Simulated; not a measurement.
# TiO2 (P4_2/mnm): further runs

Runs on TiO2. Level: LDA. Tasks: single point, equation of state.

All numbers are computed with an electronic-structure code; they aren't measurements. Logs are shortened: lines on timing, memory, paths and dates and some standing lists are left out, and cuts for length are marked.

### Step 1. The structure

Symmetry: P4_2/mnm, No. 136, tetragonal system. The conventional cell has a = 4.600 Å, b = 4.600 Å, c = 2.959 Å, α = 90.00°, β = 90.00°, γ = 90.00°. Ti (site symmetry mmm) is surrounded by 6 O at 1.95 to 1.98 Å. O (site symmetry m2m) is surrounded by 3 Ti at 1.95 to 1.98 Å.

The cell is a database's computed one.

### Step 2. Single point, LDA, 9.81 Å³/atom (volume scaled by 0.94)

The input, input.yaml:

```yaml
crystal:
  lattice:
    - [4.5059367448, 0.0, 0.0]
    - [0.0, 4.5059367448, 0.0]
    - [0.0, 0.0, 2.8988044961]
  atoms:
    - { symbol: Ti, position: [0.0, 0.0, 0.5] }
    - { symbol: Ti, position: [0.5, 0.5, 0.0] }
    - { symbol: O, position: [0.30432132, 0.30432132, 0.5] }
    - { symbol: O, position: [0.19567868, 0.80432132, 0.0] }
    - { symbol: O, position: [0.80432132, 0.19567868, 0.0] }
    - { symbol: O, position: [0.69567868, 0.69567868, 0.5] }
hamiltonian:
  xc: lda
  pseudopotentials: { kind: paw }
kpoints:
  mp_grid: { grid: [6, 6, 9] }
scf:
  occupations: { method: fermi_dirac, width: 0.05 }
output:
  forces: true
  stress: true
  eigenvalues: true
```

Potentials or basis: built-in PAW.

Started as:

```bash
$ dft run input.yaml --threads 2 --pin off --max-ram 5120MiB --backend cpu --events-out ev --progress --plain --runs-dir out
```

Output:

```text
Warning: RAYON_NUM_THREADS=2 ignored (pool sized by the plan → 2); use --threads N
Engine: dft, aarch64-unknown-linux-gnu
Pseudopotentials: kind: paw
Pseudopotential: Ti, paw, valence charge 12, recommended cutoff 420 eV (normal), Ti.paw
Pseudopotential: O, paw, valence charge 6, recommended cutoff 420 eV (normal), O.paw
Functional definition: SPW92
  exchange = slater_x
  correlation = pw_c
Crystal: 6 atoms, lattice volume = 58.856 Å³
Basis set: ecut = 420 eV, 1161 PW (Γ)
Bands: 30, of which v1, the nominal top of the filled ones, is band 24 counted from 1 (23 counted from 0)
Symmetry: 16 space group operations
Space group: P42/mnm (ITA 136), of the structure as read, at distance tolerance 3.9e-5 Å
k-points: 50 of 324
Non-local potential: Ti, projectors of the file, l = 0: 3, l = 1: 2, l = 2: 3, l = 3: 1
Non-local potential: O, projectors of the file, l = 0: 2, l = 1: 2, l = 2: 1
PAW form: soft (Blöchl's): semilocal exchange-correlation on the pseudo side does not see the compensation charge
PAW frozen core: Ti, regenerated for the run's functional, and the local potential with it (the file was generated under x = pbe(κ = 0.804, μ = 0.2195149727645171), c = pbe(β = 0.06672455060314922))
PAW frozen core: O, regenerated for the run's functional, and the local potential with it (the file was generated under x = pbe(κ = 0.804, μ = 0.2195149727645171), c = pbe(β = 0.06672455060314922))
PAW one-centre angular grid: Ti, 590 points (default); XC on 64 Gauss nodes
PAW one-centre angular grid: O, 110 points (default); XC on 64 Gauss nodes
Initial density: superposition of atomic densities (neutral atoms: chi_scale 0, normalization atom), corrected by the library's trained network
Initial wavefunctions: pseudopotential atomic-orbital guess
Functional: x = slater, c = lda
SCF iter   1: F=—  HF=-7130.424606 eV  |F-HF|=—  |Δ(HF+E_count)|=         —  Δρ=2.28e-2  dr2=2.82e-1  ethr=1.77e-3  ⟨swp⟩=5.1  Hψ=6029  notcnv=0
preconditioner: auto → Resta (q_TF=auto, 2.637 Å⁻¹)  ε∞=9.2  [insulator: Δε(μ)=1.680 eV  Ē_g=9.561 eV  σ=0.050 eV  W_gap=1.00  n_scr=18 (ndim 8)  ℏωp=27.4 eV  f_vac=0.009  D(μ)=0.00/eV (n_scr^D=0)  ε∞_Penn≈9.2]
SCF iter   2: F=—  HF=-7130.371560 eV  |F-HF|=—  |Δ(HF+E_count)|=   5.30e-2  Δρ=7.58e-3  dr2=3.46e-2  ethr=5.88e-4  ⟨swp⟩=2.0  Hψ=2146  notcnv=0  defer=54
SCF iter   3: F=—  HF=-7130.365073 eV  |F-HF|=—  |Δ(HF+E_count)|=   6.49e-3  Δρ=1.84e-3  dr2=1.06e-3  ethr=7.21e-5  ⟨swp⟩=2.1  Hψ=2023  notcnv=0  defer=54
SCF iter   4: F=—  HF=-7130.364899 eV  |F-HF|=—  |Δ(HF+E_count)|=   1.73e-4  Δρ=1.57e-4  dr2=1.04e-5  ethr=2.22e-6  ⟨swp⟩=2.4  Hψ=2065  notcnv=0  defer=54
SCF iter   5: F=—  HF=-7130.364896 eV  |F-HF|=—  |Δ(HF+E_count)|=   3.20e-6  Δρ=5.77e-5  dr2=9.89e-7  ethr=2.16e-8  ⟨swp⟩=2.0  Hψ=2646  notcnv=0  defer=54
SCF iter   6: F=—  HF=-7130.364896 eV  |F-HF|=—  |Δ(HF+E_count)|=   2.35e-8  Δρ=1.31e-5  dr2=1.04e-7  ethr=2.08e-10  ⟨swp⟩=7.7  Hψ=6048  notcnv=0
SCF iter   7: F=-7130.364896 eV  HF=-7130.364896 eV  |F-HF|=2.09e-9  |Δ(HF+E_count)|=   6.69e-9  Δρ=3.35e-6  dr2=8.18e-9  ethr=2.08e-10  ⟨swp⟩=3.9  Hψ=4280  notcnv=0
SCF 1 converged in 7 iterations: F = -7130.364896 eV  dr2 = 8.18e-9
SCF converged after 7 iterations
Free energy (F): -7130.364896 eV
Harris-Foulkes:  -7130.364896 eV  (|F-HF|=2.09e-9)
Internal energy: -7130.364896 eV  (E = F + TS)
E sigma→0 (E₀):  -7130.364896 eV
Fermi energy:    10.596900 eV
--- Per-component energies (eV) ---
  E_band       = -360.363374
  E_kinetic    = 1249.618692
  E_local      = -2994.132329  (includes V_loc(G=0)·N_el)
  E_nonlocal   = 212.370443
  E_hartree    = 1138.215578
  E_xc         = -487.401703
  E_vxc        = -621.550655  (∫ρ·V_xc dr)
  E_paw        = -2582.112751  (= ΣΔE_a)
  E_vpaw       = -483.112384  (= ΣTr[D̂ρ^β])
  E_aug_tail   = 0.010399  (compensation charges beyond the density's cutoff)
  E_ewald      = -3667.972812
  E_core_change = 1.039587  (= ΣΔE_core)
  E_smearing   = -0.000000  (= −TS)
  E_closure    = 0.000000  (closes the sum)
  Σ components = -7130.364896   (vs F -7130.364896, Δ=0.00e0)
--- Forces (eV/Å), atoms counted from 1 ---
  atom   1  Ti     0.00000000    -0.00000000     0.00000000
  atom   2  Ti     0.00000000     0.00000000     0.00000000
  atom   3  O     -0.12340084    -0.12340084     0.00000000
  atom   4  O      0.12340084    -0.12340084     0.00000000
  atom   5  O     -0.12340084     0.12340084     0.00000000
  atom   6  O      0.12340084     0.12340084     0.00000000
  max |Σ_I F_I| component: 1.39e-17 eV/Å
--- Stress (GPa, compression-positive) ---
        6.584576       0.000000       0.000000
        0.000000       6.584576       0.000000
        0.000000       0.000000       7.519594
  P = ⅓ Tr σ = 6.8962 GPa (68.962 kbar)
--- Band table (eV; the first three rows and the last of 50) ---
  k-point 0: bands = ["-46.3962", "-46.3711", "-23.1058", "-23.1058", "-22.8869", "-22.8869", "-22.8417", "-22.7941", "-8.5658", "-7.2549", "-6.3164", "-6.3164", "3.5571", "3.9337", "4.2152", "5.6006", "5.6006", "6.9696", "6.9696", "7.6217", "8.9706", "9.1966", "9.1966", "9.6585", "11.5867", "11.9020", "12.1820", "12.2986", "12.2986", "14.5732"]
  k-point 1: bands = ["-46.3888", "-46.3652", "-23.0878", "-23.0878", "-22.9118", "-22.8834", "-22.8834", "-22.8683", "-8.4127", "-7.1616", "-6.3957", "-6.3957", "3.7550", "4.0885", "4.3683", "5.4423", "5.4423", "7.2150", "7.2491", "7.2491", "8.4152", "8.9294", "8.9294", "9.5888", "11.9373", "12.0449", "12.0894", "12.4756", "12.4756", "14.5155"]
  k-point 2: bands = ["-46.3699", "-46.3506", "-23.0853", "-23.0522", "-23.0403", "-23.0403", "-22.8761", "-22.8761", "-8.0055", "-6.9421", "-6.5954", "-6.5954", "4.2787", "4.4833", "4.8186", "5.2820", "5.2820", "6.3639", "7.3465", "7.7080", "7.7080", "8.2862", "8.2862", "9.2613", "11.9818", "12.2999", "12.5415", "12.8853", "12.8853", "14.1944"]
  k-point 49: bands = ["-46.3283", "-46.3283", "-23.3893", "-23.3893", "-22.9379", "-22.9379", "-22.8800", "-22.8800", "-7.0802", "-7.0802", "-6.7305", "-6.7305", "4.5233", "4.5233", "4.8841", "4.8841", "5.9419", "5.9419", "6.8908", "6.8908", "8.1959", "8.1959", "8.9515", "8.9515", "12.4370", "12.4370", "13.0295", "13.0295", "13.0850", "13.0850"]
```

Run time: 2.5 s. Hardware: 2 threads of Arm Neoverse V1, shared host; peak memory 0.36 GiB.

What came out:

| Item | Value |
| --- | --- |
| Free energy | -7130.3649 eV |
| Pressure | 6.9 GPa |
| Largest force | 0.175 eV/Å |
| Band gap on the k mesh | 1.93 eV, direct |

Caveat: odd divisions of the mesh miss points on the zone boundary, where band edges often lie, so the gap on the mesh can be too wide; the pressure holds a Pulay correction of +1.1 GPa for the finite cutoff; the PAW data sets come from PBE, with cores solved anew for the run's functional, which leaves a small shift of forces and pressure.

### Step 3. Single point, LDA, 10.02 Å³/atom (volume scaled by 0.96)

input.yaml, as its differences from that of step 2:

```diff
@@ -2,5 +2,5 @@
   lattice:
-    - [4.5059367448, 0.0, 0.0]
-    - [0.0, 4.5059367448, 0.0]
-    - [0.0, 0.0, 2.8988044961]
+    - [4.5376697393, 0.0, 0.0]
+    - [0.0, 4.5376697393, 0.0]
+    - [0.0, 0.0, 2.9192192849]
   atoms:
@@ -23 +23,5 @@
   eigenvalues: true
+  write_density: true
+  write_potential: true
+  elf: true
+  volumetric_format: npy
```

Potentials or basis: built-in PAW.

Started as:

```bash
$ dft run input.yaml --threads 2 --pin off --max-ram 5120MiB --backend cpu --events-out ev --progress --plain --runs-dir out
```

Run time: 3.4 s. Hardware: 2 threads of Arm Neoverse V1, shared host; peak memory 0.36 GiB.

Results (log left out):

```yaml
Free_energy: -7130.3954 eV
Pressure: 1.0 GPa
Largest_force: 0.065 eV/Å
Band_gap_on_the_k_mesh: 1.88 eV, direct
```

Caveat: odd divisions of the mesh miss points on the zone boundary, where band edges often lie, so the gap on the mesh can be too wide; the pressure holds a Pulay correction of +1.1 GPa for the finite cutoff; the PAW data sets come from PBE, with cores solved anew for the run's functional, which leaves a small shift of forces and pressure.

### Step 4. Single point, LDA, 10.23 Å³/atom (volume scaled by 0.98)

input.yaml, as its differences from that of step 3:

```diff
@@ -2,5 +2,5 @@
   lattice:
-    - [4.5376697393, 0.0, 0.0]
-    - [0.0, 4.5376697393, 0.0]
-    - [0.0, 0.0, 2.9192192849]
+    - [4.5689650023, 0.0, 0.0]
+    - [0.0, 4.5689650023, 0.0]
+    - [0.0, 0.0, 2.9393524679]
   atoms:
@@ -23,5 +23 @@
   eigenvalues: true
-  write_density: true
-  write_potential: true
-  elf: true
-  volumetric_format: npy
```

Started as:

```bash
$ dft run input.yaml --threads 2 --pin off --max-ram 5120MiB --backend cpu --events-out ev --progress --plain --runs-dir out
```

Wall time 2.6 s (2 threads of Arm Neoverse V1, shared host); peak memory 0.36 GiB.

It converged, with:

```yaml
Free_energy: -7130.3825 eV
Pressure: -4.3 GPa
Largest_force: 0.036 eV/Å
Band_gap_on_the_k_mesh: 1.83 eV, direct
```

Caveat: odd divisions of the mesh miss points on the zone boundary, where band edges often lie, so the gap on the mesh can be too wide; the pressure holds a Pulay correction of +1.0 GPa for the finite cutoff; the PAW data sets come from PBE, with cores solved anew for the run's functional, which leaves a small shift of forces and pressure.

### Step 5. Single point, LDA, 10.44 Å³/atom

input.yaml, as its differences from that of step 4:

```diff
@@ -2,5 +2,5 @@
   lattice:
-    - [4.5689650023, 0.0, 0.0]
-    - [0.0, 4.5689650023, 0.0]
-    - [0.0, 0.0, 2.9393524679]
+    - [4.5998373239, 0.0, 0.0]
+    - [0.0, 4.5998373239, 0.0]
+    - [0.0, 0.0, 2.95921356]
   atoms:
```

Started as:

```bash
$ dft run input.yaml --threads 2 --pin off --max-ram 5120MiB --backend cpu --events-out ev --progress --plain --runs-dir out
```

It took 2.6 s on 2 threads of Arm Neoverse V1, shared host; peak memory 0.36 GiB.

The run converged. Its results:

```yaml
Free_energy: -7130.3301 eV
Pressure: -9.0 GPa
Largest_force: 0.131 eV/Å
Band_gap_on_the_k_mesh: 1.78 eV, direct
```

Caveat: odd divisions of the mesh miss points on the zone boundary, where band edges often lie, so the gap on the mesh can be too wide; the pressure holds a Pulay correction of +1.0 GPa for the finite cutoff; the PAW data sets come from PBE, with cores solved anew for the run's functional, which leaves a small shift of forces and pressure.

### Step 6. Single point, LDA, 10.64 Å³/atom (volume scaled by 1.02)

input.yaml, as its differences from that of step 5:

```diff
@@ -2,5 +2,5 @@
   lattice:
-    - [4.5998373239, 0.0, 0.0]
-    - [0.0, 4.5998373239, 0.0]
-    - [0.0, 0.0, 2.95921356]
+    - [4.6303007105, 0.0, 0.0]
+    - [0.0, 4.6303007105, 0.0]
+    - [0.0, 0.0, 2.9788115719]
   atoms:
@@ -23 +23,5 @@
   eigenvalues: true
+  write_density: true
+  write_potential: true
+  elf: true
+  volumetric_format: npy
```

Potentials or basis: built-in PAW.

Started as:

```bash
$ dft run input.yaml --threads 2 --pin off --max-ram 5120MiB --backend cpu --events-out ev --progress --plain --runs-dir out
```

It took 3.5 s on 2 threads of Arm Neoverse V1, shared host; peak memory 0.37 GiB.

The run converged. Its results:

```
Free energy            : -7130.2427 eV
Pressure               : -13.3 GPa
Largest force          : 0.219 eV/Å
Band gap on the k mesh : 1.73 eV, direct
```

Caveat: odd divisions of the mesh miss points on the zone boundary, where band edges often lie, so the gap on the mesh can be too wide; the pressure holds a Pulay correction of +1.0 GPa for the finite cutoff; the PAW data sets come from PBE, with cores solved anew for the run's functional, which leaves a small shift of forces and pressure.

### Step 7. Single point, LDA, 10.85 Å³/atom (volume scaled by 1.04)

input.yaml, as its differences from that of step 6:

```diff
@@ -2,5 +2,5 @@
   lattice:
-    - [4.6303007105, 0.0, 0.0]
-    - [0.0, 4.6303007105, 0.0]
-    - [0.0, 0.0, 2.9788115719]
+    - [4.6603684408, 0.0, 0.0]
+    - [0.0, 4.6603684408, 0.0]
+    - [0.0, 0.0, 2.9981550462]
   atoms:
@@ -23,5 +23 @@
   eigenvalues: true
-  write_density: true
-  write_potential: true
-  elf: true
-  volumetric_format: npy
```

Started as:

```bash
$ dft run input.yaml --threads 2 --pin off --max-ram 5120MiB --backend cpu --events-out ev --progress --plain --runs-dir out
```

Wall time 2.8 s (2 threads of Arm Neoverse V1, shared host); peak memory 0.36 GiB.

The run converged. Its results:

| Property | Result |
| --- | --- |
| Free energy | -7130.1240 eV |
| Pressure | -17.1 GPa |
| Largest force | 0.301 eV/Å |
| Band gap on the k mesh | 1.69 eV, direct |

Caveat: odd divisions of the mesh miss points on the zone boundary, where band edges often lie, so the gap on the mesh can be too wide; the pressure holds a Pulay correction of +1.0 GPa for the finite cutoff; the PAW data sets come from PBE, with cores solved anew for the run's functional, which leaves a small shift of forces and pressure.

### Step 8. Single point, LDA, 11.06 Å³/atom (volume scaled by 1.06)

input.yaml, as its differences from that of step 7:

```diff
@@ -2,5 +2,5 @@
   lattice:
-    - [4.6603684408, 0.0, 0.0]
-    - [0.0, 4.6603684408, 0.0]
-    - [0.0, 0.0, 2.9981550462]
+    - [4.6900531165, 0.0, 0.0]
+    - [0.0, 4.6900531165, 0.0]
+    - [0.0, 0.0, 3.0172520901]
   atoms:
@@ -23 +23,5 @@
   eigenvalues: true
+  write_density: true
+  write_potential: true
+  elf: true
+  volumetric_format: npy
```

Started as:

```bash
$ dft run input.yaml --threads 2 --pin off --max-ram 5120MiB --backend cpu --events-out ev --progress --plain --runs-dir out
```

Wall time 3.8 s (2 threads of Arm Neoverse V1, shared host); peak memory 0.37 GiB.

The run converged. Its results:

- Free energy: -7129.9773 eV
- Pressure: -20.5 GPa
- Largest force: 0.377 eV/Å
- Band gap on the k mesh: 1.64 eV, direct

Caveat: odd divisions of the mesh miss points on the zone boundary, where band edges often lie, so the gap on the mesh can be too wide; the pressure holds a Pulay correction of +1.0 GPa for the finite cutoff; the PAW data sets come from PBE, with cores solved anew for the run's functional, which leaves a small shift of forces and pressure.

### Step 9. Equation of state, LDA

Potentials or basis: built-in PAW.

This step only gathers the single runs of the series.

What came out:

```
Equilibrium volume                        : 10.06 Å³/atom
Bulk modulus at fixed shape and positions : 264 GPa
Pressure derivative of the bulk modulus   : 4.4
```

Energy against volume, from the lowest point:
```
volume (Å³/atom)  energy (meV/atom)
           9.809               5.08
          10.018               0.00
          10.227               2.14
          10.435              10.88
          10.644              25.44
          10.853              45.23
          11.062              69.68
```

Caveat: the cell was scaled at fixed shape and fractional positions, which overstates the stiffness of a crystal with free parameters, most of all of layers and chains.
